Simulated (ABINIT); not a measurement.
LuBi in ABINIT: the effect of potentials

The system is LuBi.

```
Bi Lu
1.0
     0.00000    3.10197    3.10197
     3.10197    0.00000    3.10197
     3.10197    3.10197    0.00000
Bi Lu
1 1
Direct
  0.00000 0.00000 0.00000
  0.50000 0.50000 0.50000
```

The cell comes from a database or a generator and needn't be the stable form of this composition.

Alike in all runs:

| Property | Result |
| --- | --- |
| Program | ABINIT 10.8.3 (patched build) |
| Task | equation of state |
| Functional | PBE |
| k mesh | 5 × 5 × 5 |
| Occupations | fermi-dirac, width 0.05 eV |
| Spin | no spin polarisation |

| potentials | cutoff | V0 of scaled cells (Å³/atom) | B0 (GPa) |
| --- | --- | --- | --- |
| JTH PAW PBE v2.0 | 626 eV | ? | ? |
| JTH PAW PBE v2.0 sp | 626 eV | 30.43 | 54 |
| unnamed-code PAW PBE default generated set, frozen core | 419 eV | 30.36 | 55 |

Task: What does the run with potentials JTH PAW PBE v2.0 give?

Result: V0 of scaled cells 30.33 Å³/atom; B0 56 GPa.

Time and hardware: 3 timed runs behind this (PBE equation of state; inputs of 2 atoms) needed 3.1 to 5.3 min of wall time each, on one thread of Arm Neoverse V2. Launch command: `abinit run.abi > log 2>&1`. The hosts were shared, so the times are rough.
